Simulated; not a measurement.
# SiAsH₃ (triplet): relaxing a cheap start

Aim: relax a generated start of SiAsH₃ (triplet) and see which bonds hold.

Program: an electronic-structure code, Gaussian basis. Level of theory: UKS PBE0/def2-TZVP. These are calculated values, not measurements.

## Step 1: The system as given

5 atoms, charge 0, spin multiplicity 3.

Atoms are counted from 1 here; the program's logs count them from 0.

Bond lengths: Si1–As2 2.273 Å, Si1–H3 1.469 Å, Si1–H4 1.469 Å, Si1–H5 1.469 Å. Angles: As2–Si1–H3 112.3°, As2–Si1–H4 112.3°, As2–Si1–H5 112.3°, H3–Si1–H4 106.5°, H3–Si1–H5 106.5°, H4–Si1–H5 106.5°.

The start was built by rule and, where that kept it together, relaxed with GFN2-xTB. Sticks and bond lists go by distance. No spin-orbit coupling is included. 

## Step 2: Relaxation

Input file in.yaml:

```yaml
crystal:
  periodic: [false, false, false]
  atoms:
    - {symbol: Si, position_ang: [-1.590363, -0.011089, 0.003954]}
    - {symbol: As, position_ang: [0.682850, 0.004761, -0.001698]}
    - {symbol: H, position_ang: [-2.157096, 1.344201, 0.007345]}
    - {symbol: H, position_ang: [-2.139950, -0.696278, 1.181442]}
    - {symbol: H, position_ang: [-2.145826, -0.692847, -1.172770]}
basis:
  gaussian: {orbitals: def2-TZVP}
magnetization: {spin_polarized: true, initial_magnetization: 2}
hamiltonian: {xc: pbe0}
relax: {f_tol: 0.004, max_steps: 80}
```

The run is started by

```sh
> dft run in.yaml --threads 1 --pin off --events-out ev --progress --plain --max-ram 2176MiB
```

Standard output (excerpt; [...] marks lines left out):

```text
Functional definition: PBE0
  name "PBE0"
  cite "Adamo & Barone, J. Chem. Phys. 110, 6158 (1999) doi:10.1063/1.478522"
  cite "Perdew, Burke & Ernzerhof, Phys. Rev. Lett. 77, 3865 (1996) doi:10.1103/PhysRevLett.77.3865"
  parent pbe
[...]
823 factors; their error is unknown
[...]
mean field -68756.05502179 eV, -2526.7384175227 hartree, gradient 5.5e-5 eV, S^2 2.005863; 0 other end points of the search recorded, 0 dependent functions left out
[...]
reference -68756.05504871 eV, -2526.7384185121 hartree; 26, 24 occupied and 77, 79 virtual orbitals, 823 factors
relax step   1: F+E_penalty+E_count = -68756.05502179 eV  Δ(F+E_penalty+E_count) = +0.000e0 eV  max|allowed force component| = 9.692e-1 eV/Å  Δτ_max = 0.0000 Å  (28 SCF iters, accepted)
[...]
relax step   3: F+E_penalty+E_count = -68756.11433457 eV  Δ(F+E_penalty+E_count) = -1.842e-3 eV  max|allowed force component| = 2.102e-2 eV/Å  Δτ_max = 0.0212 Å  (34 SCF iters, accepted)
[...]
relax step   4: F+E_penalty+E_count = -68756.11442894 eV  Δ(F+E_penalty+E_count) = -9.437e-5 eV  max|allowed force component| = 1.965e-3 eV/Å  Δτ_max = 0.0037 Å  (34 SCF iters, accepted)
823 factors; their error is unknown
[...]
mean field -68756.11442894 eV, -2526.7406006952 hartree, gradient 2.6e-5 eV, S^2 2.006113; 1 other end points of the search recorded, 0 dependent functions left out
[...]
reference -68756.11445638 eV, -2526.7406017036 hartree; 26, 24 occupied and 77, 79 virtual orbitals, 823 factors
Total energy: -68756.11445638 eV, -2526.7406017036 hartree
Atom 0 at    -1.632008    -0.011379     0.004057 Å, force     0.001965     0.000013    -0.000005 eV/Å
Atom 1 at     0.724661     0.005052    -0.001802 Å, force    -0.000893    -0.000006     0.000002 eV/Å
Atom 2 at    -2.157410     1.381304     0.007400 Å, force    -0.000352    -0.000763    -0.000000 eV/Å
Atom 3 at    -2.139795    -0.714877     1.213548 Å, force    -0.000362     0.000379    -0.000657 eV/Å
Atom 4 at    -2.145832    -0.711352    -1.204931 Å, force    -0.000358     0.000377     0.000660 eV/Å
Dipole moment:    -0.054409    -0.000379     0.000135 e Å
```

Wall time 18 s (1 thread of Intel Xeon 6975P-C, shared host); peak memory 0.25 GiB.

Step by step:

| step | energy from step 1 (eV) | largest force component (eV/Å) |
| --- | --- | --- |
| 1 | 0.0000 | 0.9692 |
| 2 | -0.0575 | 0.1841 |
| 3 | -0.0593 | 0.0210 |
| 4 | -0.0594 | 0.0020 |

Close pairs (by a distance rule), those that changed most:

| bond | before (Å) | after (Å) | change (Å) |
| --- | --- | --- | --- |
| Si1–As2 | 2.273 | 2.357 | +0.083 |
| Si1–H5 | 1.469 | 1.488 | +0.019 |
| Si1–H4 | 1.469 | 1.488 | +0.019 |
| Si1–H3 | 1.469 | 1.488 | +0.019 |

Mulliken charges at the end point, from the report:

| atom | value (e) |
| --- | --- |
| Si1 | 0.10 |
| As2 | -0.08 |
| H3 | -0.01 |
| H4 | -0.01 |
| H5 | -0.01 |

At the end: Bond lengths: Si1–As2 2.357 Å, Si1–H3 1.488 Å, Si1–H4 1.488 Å, Si1–H5 1.488 Å. Angles: As2–Si1–H3 110.3°, As2–Si1–H4 110.3°, As2–Si1–H5 110.3°, H3–Si1–H4 108.7°, H3–Si1–H5 108.7°, H4–Si1–H5 108.7°.

## Step 3: Results

| quantity | value |
| --- | --- |
| steps | 4 |
| energy gained | 0.059 eV |
| shift from the start (rms) | 0.039 Å |
| total energy | -68756.1145 eV |
| dipole moment | 0.26 D |
| ⟨S²⟩ | 2.006 |

**Reading.** The bonds of the start are those of the end. Si1–As2 went from 2.273 to 2.357 Å. No vibrations were run, so this is a stationary point, not a proven minimum, and this spin need not be the ground state's.
